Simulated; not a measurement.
# TiGeSe4: properties of a relaxed candidate, part 2 of 3

The task, for TiGeSe4: compute bands, density of states and charges, tighten the relaxation and test it by its phonons.

DFT PBE, scalar-relativistic, plane waves, PAW. Earlier steps stand in the parts before.

## (4) Relaxing to 0.001 eV/Å, on the response runs' mesh and smearing

input.yaml reads:

```yaml
crystal:
  lattice:
    - [3.5920929913, 0.0, 0.0]
    - [-1.7960464957, 3.1108437832, 0.0]
    - [0.0, 0.0, 13.5435127897]
  atoms:
    - { symbol: Ti, position: [0.0, 0.0, 0.0] }
    - { symbol: Ge, position: [0.0, 0.0, 0.5] }
    - { symbol: Se, position: [0.6666666667, 0.3333333333, 0.8873459542] }
    - { symbol: Se, position: [0.6666666667, 0.3333333333, 0.3873331841] }
    - { symbol: Se, position: [0.3333333333, 0.6666666667, 0.6126668159] }
    - { symbol: Se, position: [0.3333333333, 0.6666666667, 0.1126540458] }
basis:
  ecutwfc: 420
kpoints:
  mp_grid: { grid: [12, 12, 4] }
hamiltonian:
  xc: pbe
scf:
  occupations: { method: fermi_dirac, width: 0.15 }
output:
  forces: true
  stress: true
  eigenvalues: true
relax:
  adjacent_minimum: "off"
  f_tol: 0.001
  max_steps: 60
  cell: { stress_tol: 0.01 }
```

Command:

```sh
$ dft run input.yaml --threads 1 --pin off --max-ram 2560MiB --backend cpu --events-out ev --progress --plain --runs-dir out
```

The log of the run:

```text
Warning: RAYON_NUM_THREADS=1 ignored (pool sized by the plan → 1); use --threads N
band count auto-derived: 55 (N_el = 90.0; filled up to band 45; 54 by the electrons, moments and atoms)
Engine: dft, x86_64-unknown-linux-gnu
Pseudopotentials: kind: paw
Pseudopotential: Ti, paw, valence charge 12, recommended cutoff 420 eV (normal), Ti.paw
Pseudopotential: Ge, paw, valence charge 14, recommended cutoff 420 eV (normal), Ge.paw
Pseudopotential: Se, paw, valence charge 16, recommended cutoff 420 eV (normal), Se.paw
Functional definition: PBE
  parameter kappa = 0.804
  parameter beta = 0.06672455060314922
  exchange = pbe_x(kappa = kappa, mu = beta*pi^2/3)
  correlation = pbe_c(beta = beta)
Crystal: 6 atoms, lattice volume = 151.341 Å³
Basis set: ecut = 420 eV, 2913 PW (Γ), exchange–correlation on 50×50×192 points (8 copies of the dense FFT grid, shifted against one another)
Bands: 55, of which v1, the nominal top of the filled ones, is band 45 counted from 1 (44 counted from 0)
Symmetry: 12 space group operations
Space group: P-3m1 (ITA 164), of the structure as read, at distance tolerance 5.3e-5 Å
k-points: 69 of 576
Non-local potential: Ti, projectors of the file, l = 0: 3, l = 1: 2, l = 2: 3, l = 3: 1
Non-local potential: Ge, projectors of the file, l = 0: 2, l = 1: 2, l = 2: 3, l = 3: 1
Non-local potential: Se, projectors of the file, l = 0: 2, l = 1: 2, l = 2: 3, l = 3: 1
PAW form: soft (Blöchl's): semilocal exchange-correlation on the pseudo side does not see the compensation charge
PAW one-centre angular grid: Ti, 590 points (default); XC on 64 Gauss nodes
PAW one-centre angular grid: Ge, 590 points (default); XC on 64 Gauss nodes
PAW one-centre angular grid: Se, 590 points (default); XC on 64 Gauss nodes
Initial density: superposition of atomic densities (neutral atoms: chi_scale 0, normalization atom), corrected by the library's trained network
Initial wavefunctions: pseudopotential atomic-orbital guess
Functional: x = pbe(κ = 0.804, μ = 0.2195149727645171), c = pbe(β = 0.06672455060314922)
SCF iter   1: F=—  HF=-28674.777228 eV  |F-HF|=—  |Δ(HF+E_count)|=         —  Δρ=2.58e-3  dr2=2.65e-2  ethr=1.77e-3  ⟨swp⟩=5.9  Hψ=14108  notcnv=0
preconditioner: auto → LDOS  [metal: Δε(μ)=0.169 eV  Ē_g=8.504 eV  σ=0.150 eV  W_gap=0.26  n_scr=52 (ndim 8)  ℏωp=17.1 eV  f_vac=0.170  D(μ)=1.53/eV (n_scr^D=4)  β→1.0]
SCF iter   2: F=—  HF=-28674.783725 eV  |F-HF|=—  |Δ(HF+E_count)|=   6.50e-3  Δρ=4.22e-3  dr2=7.03e-2  ethr=2.95e-5  ⟨swp⟩=2.0  Hψ=5551  notcnv=0
SCF iter   3: F=—  HF=-28674.775592 eV  |F-HF|=—  |Δ(HF+E_count)|=   8.13e-3  Δρ=8.77e-4  dr2=2.75e-3  ethr=2.95e-5  ⟨swp⟩=2.0  Hψ=4753  notcnv=0
SCF iter   4: F=—  HF=-28674.775338 eV  |F-HF|=—  |Δ(HF+E_count)|=   2.54e-4  Δρ=1.29e-4  dr2=8.55e-5  ethr=3.06e-6  ⟨swp⟩=1.2  Hψ=3863  notcnv=0
SCF iter   5: F=—  HF=-28674.775292 eV  |F-HF|=—  |Δ(HF+E_count)|=   4.59e-5  Δρ=3.19e-5  dr2=1.68e-6  ethr=9.50e-8  ⟨swp⟩=2.0  Hψ=4788  notcnv=0
SCF iter   6: F=—  HF=-28674.775293 eV  |F-HF|=—  |Δ(HF+E_count)|=   5.85e-7  Δρ=1.11e-5  dr2=2.16e-7  ethr=1.87e-9  ⟨swp⟩=2.0  Hψ=6083  notcnv=0
SCF iter   7: F=-28674.775293 eV  HF=-28674.775293 eV  |F-HF|=9.02e-9  |Δ(HF+E_count)|=   3.41e-9  Δρ=2.57e-6  dr2=2.40e-8  ethr=1.11e-10  ⟨swp⟩=5.4  Hψ=14567  notcnv=0
SCF 1 converged in 7 iterations: F = -28674.775293 eV  dr2 = 2.40e-8
relax step   1: F+E_penalty+E_count = -28674.77529274 eV  Δ(F+E_penalty+E_count) = +0.000e0 eV  max|allowed force component| = 6.671e-2 eV/Å  Δτ_max = 0.0000 Å  P = +0.097 GPa  Ω = 151.341 Å³  (7 SCF iters, dr2 threshold 1.00e-7 eV, accepted)
Crystal: 6 atoms, lattice volume = 150.117 Å³
Basis set: ecut = 420 eV, 2895 PW (Γ), exchange–correlation on 50×50×192 points (8 copies of the dense FFT grid, shifted against one another)
Initial density: handed on by an earlier stage of this run
Initial wavefunctions: those handed on with the density
iter 1 solved again at ethr=3.93e-5 eV; its pass at ethr=3.10e-3 eV (dr2=3.54e-2 eV) is discarded
SCF iter   1: F=—  HF=-28674.776281 eV  |F-HF|=—  |Δ(HF+E_count)|=         —  Δρ=2.33e-3  dr2=3.50e-2  ethr=3.93e-5  ⟨swp⟩=1.0  Hψ=12523  notcnv=0
preconditioner: auto → LDOS  [metal: Δε(μ)=0.082 eV  Ē_g=8.467 eV  σ=0.150 eV  W_gap=0.13  n_scr=52 (ndim 8)  ℏωp=17.1 eV  f_vac=0.161  D(μ)=1.83/eV (n_scr^D=6)  β→1.0]
SCF iter   2: F=—  HF=-28674.778120 eV  |F-HF|=—  |Δ(HF+E_count)|=   1.84e-3  Δρ=2.72e-3  dr2=3.58e-2  ethr=3.89e-5  ⟨swp⟩=2.0  Hψ=4750  notcnv=0
SCF iter   3: F=—  HF=-28674.773465 eV  |F-HF|=—  |Δ(HF+E_count)|=   4.65e-3  Δρ=4.84e-4  dr2=1.11e-3  ethr=3.89e-5  ⟨swp⟩=2.0  Hψ=4285  notcnv=0
SCF iter   4: F=—  HF=-28674.773298 eV  |F-HF|=—  |Δ(HF+E_count)|=   1.67e-4  Δρ=7.79e-5  dr2=1.89e-5  ethr=1.23e-6  ⟨swp⟩=2.0  Hψ=4510  notcnv=0
SCF iter   5: F=—  HF=-28674.773256 eV  |F-HF|=—  |Δ(HF+E_count)|=   4.18e-5  Δρ=3.27e-5  dr2=2.40e-6  ethr=2.10e-8  ⟨swp⟩=2.0  Hψ=6225  notcnv=0
SCF iter   6: F=-28674.773256 eV  HF=-28674.773256 eV  |F-HF|=3.36e-8  |Δ(HF+E_count)|=   1.26e-7  Δρ=5.89e-6  dr2=4.98e-8  ethr=3.51e-10  ⟨swp⟩=5.7  Hψ=15432  notcnv=0
SCF 2 converged in 6 iterations: F = -28674.773256 eV  dr2 = 4.98e-8
relax step   2: F+E_penalty+E_count = -28674.77325591 eV  Δ(F+E_penalty+E_count) = +2.037e-3 eV  max|allowed force component| = 1.156e-1 eV/Å  Δτ_max = 0.0208 Å  P = -0.044 GPa  Ω = 150.117 Å³  energy of the carried Pulay correction = +1.084e-4 eV  (6 SCF iters, dr2 threshold 3.16e-7 eV, rejected (line search))
Crystal: 6 atoms, lattice volume = 151.110 Å³
Basis set: ecut = 420 eV, 2907 PW (Γ), exchange–correlation on 50×50×192 points (8 copies of the dense FFT grid, shifted against one another)
iter 1 solved again at ethr=2.13e-5 eV; its pass at ethr=3.10e-3 eV (dr2=1.92e-2 eV) is discarded
SCF iter   1: F=—  HF=-28674.777813 eV  |F-HF|=—  |Δ(HF+E_count)|=         —  Δρ=1.68e-3  dr2=1.85e-2  ethr=2.13e-5  ⟨swp⟩=1.0  Hψ=12391  notcnv=0
preconditioner: auto → LDOS  [metal: Δε(μ)=0.165 eV  Ē_g=8.491 eV  σ=0.150 eV  W_gap=0.25  n_scr=52 (ndim 8)  ℏωp=17.1 eV  f_vac=0.169  D(μ)=1.58/eV (n_scr^D=4)  β→1.0]
SCF iter   2: F=—  HF=-28674.779664 eV  |F-HF|=—  |Δ(HF+E_count)|=   1.85e-3  Δρ=2.55e-3  dr2=3.02e-2  ethr=2.06e-5  ⟨swp⟩=2.0  Hψ=4577  notcnv=0
SCF iter   3: F=—  HF=-28674.776442 eV  |F-HF|=—  |Δ(HF+E_count)|=   3.22e-3  Δρ=6.83e-4  dr2=2.20e-3  ethr=2.06e-5  ⟨swp⟩=1.9  Hψ=4133  notcnv=0
SCF iter   4: F=—  HF=-28674.776157 eV  |F-HF|=—  |Δ(HF+E_count)|=   2.85e-4  Δρ=1.17e-4  dr2=4.56e-5  ethr=2.44e-6  ⟨swp⟩=2.0  Hψ=4504  notcnv=0
SCF iter   5: F=—  HF=-28674.776116 eV  |F-HF|=—  |Δ(HF+E_count)|=   4.10e-5  Δρ=2.22e-5  dr2=6.24e-7  ethr=5.07e-8  ⟨swp⟩=2.0  Hψ=4976  notcnv=0
SCF iter   6: F=—  HF=-28674.776116 eV  |F-HF|=—  |Δ(HF+E_count)|=   7.33e-7  Δρ=4.14e-6  dr2=3.18e-8  ethr=6.93e-10  ⟨swp⟩=2.1  Hψ=5992  notcnv=0
SCF iter   7: F=—  HF=-28674.776116 eV  |F-HF|=—  |Δ(HF+E_count)|=   2.14e-9  Δρ=1.23e-6  dr2=5.47e-9  ethr=3.54e-11  ⟨swp⟩=2.0  Hψ=5300  notcnv=0
SCF iter   8: F=—  HF=-28674.776116 eV  |F-HF|=—  |Δ(HF+E_count)|=  1.24e-10  Δρ=4.25e-7  dr2=4.23e-10  ethr=6.08e-12  ⟨swp⟩=2.0  Hψ=5241  notcnv=0
SCF iter   9: F=—  HF=-28674.776116 eV  |F-HF|=—  |Δ(HF+E_count)|=  1.09e-10  Δρ=7.53e-8  dr2=1.05e-11  ethr=1.00e-12  ⟨swp⟩=2.0  Hψ=4637  notcnv=0
SCF iter  10: F=-28674.776116 eV  HF=-28674.776116 eV  |F-HF|=1.09e-11  |Δ(HF+E_count)|=  1.09e-11  Δρ=3.21e-8  dr2=1.97e-12  ethr=1.00e-12  ⟨swp⟩=5.1  Hψ=14805  notcnv=0
SCF 3 converged in 10 iterations: F = -28674.776116 eV  dr2 = 1.97e-12
relax step   3: F+E_penalty+E_count = -28674.77611648 eV  Δ(F+E_penalty+E_count) = -8.237e-4 eV  max|allowed force component| = 1.191e-3 eV/Å  Δτ_max = 0.0060 Å  P = +0.009 GPa  Ω = 151.110 Å³  energy of the carried Pulay correction = +2.044e-5 eV  (10 SCF iters, accepted)
[... 10 lines left out ...]
relax step   4: F+E_penalty+E_count = -28674.77612641 eV  Δ(F+E_penalty+E_count) = -9.931e-6 eV  max|allowed force component| = 1.189e-3 eV/Å  Δτ_max = 0.0013 Å  P = +0.007 GPa  Ω = 151.228 Å³  energy of the carried Pulay correction = +9.957e-6 eV  (6 SCF iters, dr2 threshold 1.73e-9 eV, accepted)
[... 11 lines left out ...]
relax step   5: F+E_penalty+E_count = -28674.77614086 eV  Δ(F+E_penalty+E_count) = -1.444e-5 eV  max|allowed force component| = 5.810e-4 eV/Å  Δτ_max = 0.0048 Å  P = +0.003 GPa  Ω = 151.693 Å³  energy of the carried Pulay correction = -3.096e-5 eV  (7 SCF iters, dr2 threshold 8.94e-10 eV, accepted)
[... 14 lines left out ...]
relax step   6: F+E_penalty+E_count = -28674.77611837 eV  Δ(F+E_penalty+E_count) = +2.249e-5 eV  max|allowed force component| = 3.568e-4 eV/Å  Δτ_max = 0.0053 Å  P = +0.002 GPa  Ω = 152.204 Å³  energy of the carried Pulay correction = -7.587e-5 eV  (9 SCF iters, accepted)
Basis set: ecut = 420 eV, 2931 PW (Γ), exchange–correlation on 48×48×192 points (8 copies of the dense FFT grid, shifted against one another)
Initial wavefunctions: pseudopotential atomic-orbital guess (no wavefunctions were taken with the density)
iter 1 solved again at ethr=2.43e-8 eV; its pass at ethr=3.10e-3 eV (dr2=2.18e-5 eV) is discarded
SCF iter   1: F=—  HF=-28674.769773 eV  |F-HF|=—  |Δ(HF+E_count)|=         —  Δρ=3.52e-4  dr2=5.41e-6  ethr=2.43e-8  ⟨swp⟩=3.0  Hψ=23426  notcnv=0
preconditioner: auto → LDOS  [metal: Δε(μ)=0.143 eV  Ē_g=8.479 eV  σ=0.150 eV  W_gap=0.23  n_scr=52 (ndim 8)  ℏωp=17.0 eV  f_vac=0.174  D(μ)=1.65/eV (n_scr^D=6)  β→1.0]
SCF iter   2: F=—  HF=-28674.776198 eV  |F-HF|=—  |Δ(HF+E_count)|=   6.42e-3  Δρ=2.92e-5  dr2=7.19e-6  ethr=6.01e-9  ⟨swp⟩=3.0  Hψ=5599  notcnv=0
SCF iter   3: F=—  HF=-28674.776197 eV  |F-HF|=—  |Δ(HF+E_count)|=   5.63e-7  Δρ=2.47e-5  dr2=2.58e-6  ethr=6.01e-9  ⟨swp⟩=2.0  Hψ=4633  notcnv=0
SCF iter   4: F=—  HF=-28674.776196 eV  |F-HF|=—  |Δ(HF+E_count)|=   7.72e-7  Δρ=5.26e-6  dr2=6.68e-8  ethr=2.86e-9  ⟨swp⟩=2.0  Hψ=4336  notcnv=0
SCF iter   5: F=—  HF=-28674.776197 eV  |F-HF|=—  |Δ(HF+E_count)|=   4.86e-7  Δρ=2.96e-6  dr2=1.92e-8  ethr=7.42e-11  ⟨swp⟩=2.0  Hψ=6184  notcnv=0
SCF iter   6: F=—  HF=-28674.776197 eV  |F-HF|=—  |Δ(HF+E_count)|=   5.56e-8  Δρ=6.32e-7  dr2=1.05e-9  ethr=2.13e-11  ⟨swp⟩=2.0  Hψ=4379  notcnv=0
SCF iter   7: F=—  HF=-28674.776197 eV  |F-HF|=—  |Δ(HF+E_count)|=   3.54e-9  Δρ=1.55e-7  dr2=4.06e-11  ethr=1.17e-12  ⟨swp⟩=2.0  Hψ=6135  notcnv=0
SCF iter   8: F=-28674.776197 eV  HF=-28674.776197 eV  |F-HF|=3.64e-12  |Δ(HF+E_count)|=  6.18e-11  Δρ=2.20e-8  dr2=1.44e-12  ethr=1.00e-12  ⟨swp⟩=4.9  Hψ=17544  notcnv=0
SCF 7 converged in 8 iterations: F = -28674.776197 eV  dr2 = 1.44e-12
relax step   7: F+E_penalty+E_count = -28674.77619697 eV  Δ(F+E_penalty+E_count) = -7.860e-5 eV  max|allowed force component| = 3.458e-4 eV/Å  Δτ_max = 0.0000 Å  P = +0.002 GPa  Ω = 152.204 Å³  stress off target by 3.07e-3 GPa  SCF on the basis re-selected at this cell (its energy is not comparable with the rows above)  (8 SCF iters)
basis re-selected at this cell: Δ(F+E_penalty+E_count) = -7.860e-5 eV, ΔP = -0.000 GPa vs the last step (what re-selecting the basis moved, of the pressure what is left beyond the Pulay correction that the steps carried, after the strain that the cell walked since its last selection, with what the two solves' SCF thresholds leave and, on support functions, any second-order correction that the steps lacked; it is no measure of the basis error at this ecutwfc). The dense FFT grid was sized anew with the basis: this SCF ran on 24×24×96 points, the steps before it on 25×25×96, so part of this shift can come from that change (see relax.cell in the input reference). This SCF's stress stands 3.07e-3 GPa from its target on what of the cell is left free (relax.cell.stress_tol is 1.00e-2 GPa) and its largest allowed force component is 3.46e-4 eV/Å (relax.f_tol is 1.00e-3 eV/Å): within both
SCF converged after 8 iterations
Free energy (F): -28674.776197 eV
Harris-Foulkes:  -28674.776197 eV  (|F-HF|=3.64e-12)
Internal energy: -28674.641797 eV  (E = F + TS)
E sigma→0 (E₀):  -28674.708997 eV
Entropy (-TS):   -0.134400 eV (-22.400 meV/atom)
Fermi energy:    7.204929 eV
--- Per-component energies (eV) ---
  E_band       = -1976.509211
  E_kinetic    = 854.943734
  E_local      = -15310.387783  (includes V_loc(G=0)·N_el)
  E_nonlocal   = -1956.892960
  E_hartree    = 7311.046166
  E_xc         = -589.264343
  E_vxc        = -578.448669  (∫ρ·V_xc dr)
  E_paw        = -10712.576443  (= ΣΔE_a)
  E_vpaw       = 392.186167  (= ΣTr[D̂ρ^β])
  E_aug_tail   = -0.001985  (compensation charges beyond the density's cutoff)
  E_ewald      = -8271.508183
  E_smearing   = -0.134400  (= −TS)
  E_closure    = 0.000000  (closes the sum)
  Σ components = -28674.776197   (vs F -28674.776197, Δ=0.00e0)
--- Forces (eV/Å), atoms counted from 1 ---
  atom   1  Ti     0.00000000     0.00000000     0.00000000
  atom   2  Ge     0.00000000    -0.00000000     0.00000000
  atom   3  Se    -0.00000000     0.00000000    -0.00034584
  atom   4  Se     0.00000000    -0.00000000    -0.00028497
  atom   5  Se    -0.00000000     0.00000000     0.00028497
  atom   6  Se     0.00000000    -0.00000000     0.00034584
  max |Σ_I F_I| component: 6.94e-18 eV/Å
--- Stress (GPa, compression-positive) ---
        0.000917      -0.000000      -0.000000
       -0.000000       0.000917       0.000000
       -0.000000       0.000000       0.003068
  P = ⅓ Tr σ = 0.0016 GPa (0.016 kbar)
--- Band table (eV; the first three rows and the last of 69) ---
  k-point 0: bands = ["-50.3774", "-40.1320", "-40.1320", "-40.1320", "-40.1320", "-40.1063", "-40.1063", "-40.1058", "-40.1058", "-40.0970", "-40.0967", "-39.8821", "-39.8821", "-39.8818", "-39.8818", "-39.8618", "-39.8618", "-39.8615", "-39.8615", "-39.8515", "-39.8512", "-26.5957", "-26.5864", "-26.5864", "-17.6289", "-17.6289", "-17.6048", "-17.6048", "-17.6044", "-7.5555", "-6.2203", "-5.8286", "-5.2888", "0.3985", "2.9541", "5.0353", "5.0559", "5.0559", "6.4194", "6.5880", "6.5880", "7.0185", "7.0185", "7.6534", "7.6534", "7.7336", "7.7336", "7.9983", "8.6034", "10.4367", "10.7041", "10.7041", "11.2455", "11.2455", "12.8420"]
  k-point 1: bands = ["-50.3774", "-40.1320", "-40.1320", "-40.1320", "-40.1320", "-40.1063", "-40.1063", "-40.1058", "-40.1058", "-40.0970", "-40.0967", "-39.8821", "-39.8821", "-39.8818", "-39.8818", "-39.8618", "-39.8618", "-39.8615", "-39.8615", "-39.8515", "-39.8512", "-26.5957", "-26.5864", "-26.5864", "-17.6289", "-17.6289", "-17.6048", "-17.6048", "-17.6044", "-7.5555", "-6.2230", "-5.8232", "-5.2917", "0.4033", "2.9208", "5.0559", "5.0559", "5.1862", "6.2162", "6.5881", "6.5881", "7.0183", "7.0183", "7.6537", "7.6537", "7.7336", "7.7336", "8.1081", "8.5847", "10.4288", "10.7030", "10.7030", "11.2467", "11.2467", "12.9302"]
  k-point 2: bands = ["-50.3774", "-40.1320", "-40.1320", "-40.1320", "-40.1320", "-40.1063", "-40.1063", "-40.1058", "-40.1058", "-40.0970", "-40.0967", "-39.8821", "-39.8821", "-39.8818", "-39.8818", "-39.8618", "-39.8618", "-39.8615", "-39.8615", "-39.8515", "-39.8512", "-26.5957", "-26.5864", "-26.5864", "-17.6289", "-17.6289", "-17.6048", "-17.6048", "-17.6044", "-7.5554", "-6.2257", "-5.8179", "-5.2948", "0.4082", "2.8890", "5.0559", "5.0559", "5.4102", "5.9495", "6.5882", "6.5882", "7.0181", "7.0181", "7.6539", "7.6539", "7.7336", "7.7336", "8.2153", "8.5576", "10.4209", "10.7019", "10.7019", "11.2479", "11.2479", "13.0433"]
  k-point 68: bands = ["-50.3711", "-40.1313", "-40.1312", "-40.1312", "-40.1312", "-40.1067", "-40.1064", "-40.1064", "-40.1061", "-40.0961", "-40.0961", "-39.8813", "-39.8810", "-39.8810", "-39.8807", "-39.8621", "-39.8621", "-39.8617", "-39.8617", "-39.8505", "-39.8505", "-26.6379", "-26.6379", "-26.5769", "-17.6308", "-17.6308", "-17.6067", "-17.6067", "-17.5934", "-5.0023", "-5.0023", "-4.7677", "-4.7677", "-1.4923", "2.6732", "2.6732", "2.9765", "3.4397", "3.4632", "3.4632", "4.7281", "5.0883", "5.0883", "5.7922", "5.7922", "8.1451", "8.3274", "8.6968", "8.6968", "10.0869", "10.0869", "12.1364", "12.1364", "12.9101", "14.3962"]
--- Relaxed structure (6 steps of the walk, 5 accepted, 1 SCFs on fresh bases) ---
  F+E_penalty+E_count = -28674.77619697 eV   max|allowed force component| = 3.458e-4 eV/Å   (the final SCF, on the basis selected at the relaxed cell)
  cell:  # Å, volume = 152.2036 Å³
    - [3.5868517934691146, 2.8825270890827313e-11, 3.461819529559211e-33]
    - [-1.793425896759521, 3.1063047727396156, 2.9160269018072432e-33]
    - [1.305233388649855e-32, 2.0231117524072754e-32, 13.660525963037067]
  atoms:
    - { symbol: Ti, position: [-3.0637116360531205e-34, -2.687075122268942e-34, -2.66844156145874e-21] }
    - { symbol: Ge, position: [2.0617056772305727e-34, 2.2915376642760705e-34, 0.5] }
    - { symbol: Se, position: [0.6666666666666665, 0.3333333333333333, 0.8878616611638039] }
    - { symbol: Se, position: [0.6666666666666665, 0.3333333333333333, 0.38770855189984427] }
    - { symbol: Se, position: [0.33333333333333326, 0.6666666666666667, 0.6122914481001559] }
    - { symbol: Se, position: [0.33333333333333326, 0.6666666666666667, 0.1121383388361963] }
```

Wall time 2 min (1 thread of Intel Xeon 6975P-C (Granite Rapids), shared host); peak memory 0.73 GiB.

Step by step:

| step | energy from step 1 (eV/cell) | largest force component (eV/Å) | pressure (GPa) | volume (Å³) |
| --- | --- | --- | --- | --- |
| 1 | 0.0000 | 0.0667 | 0.10 | 151.34 |
| 2 | 0.0020 | 0.1156 | -0.04 | 150.12 |
| 3 | -0.0008 | 0.0012 | 0.01 | 151.11 |
| 4 | -0.0008 | 0.0012 | 0.01 | 151.23 |
| 5 | -0.0008 | 0.0006 | 0.00 | 151.69 |
| 6 | -0.0008 | 0.0004 | 0.00 | 152.20 |
| 7 | -0.0009 | 0.0003 | 0.00 | 152.20 |

Step 1 is the start. Step 7 repeats the geometry before it on a plane-wave basis chosen anew for that cell, so its energy need not be comparable with the rows above. Step 2 was tried and not accepted.

|  | before | after | change |
| --- | --- | --- | --- |
| a (Å) | 3.592 | 3.587 | -0.1 % |
| b (Å) | 3.592 | 3.587 | -0.1 % |
| c (Å) | 13.544 | 13.661 | +0.9 % |
| volume (Å³/atom) | 25.22 | 25.37 | +0.6 % |
| shortest distance (Å) | 2.575 | 2.576 | 0.0 % |
| space group (0.01 Å) | P-3m1 | P-3m1 | same |

The run keeps the 12 symmetry operations of the start, so it could not have lowered the symmetry.

[end of part 2 of 3]
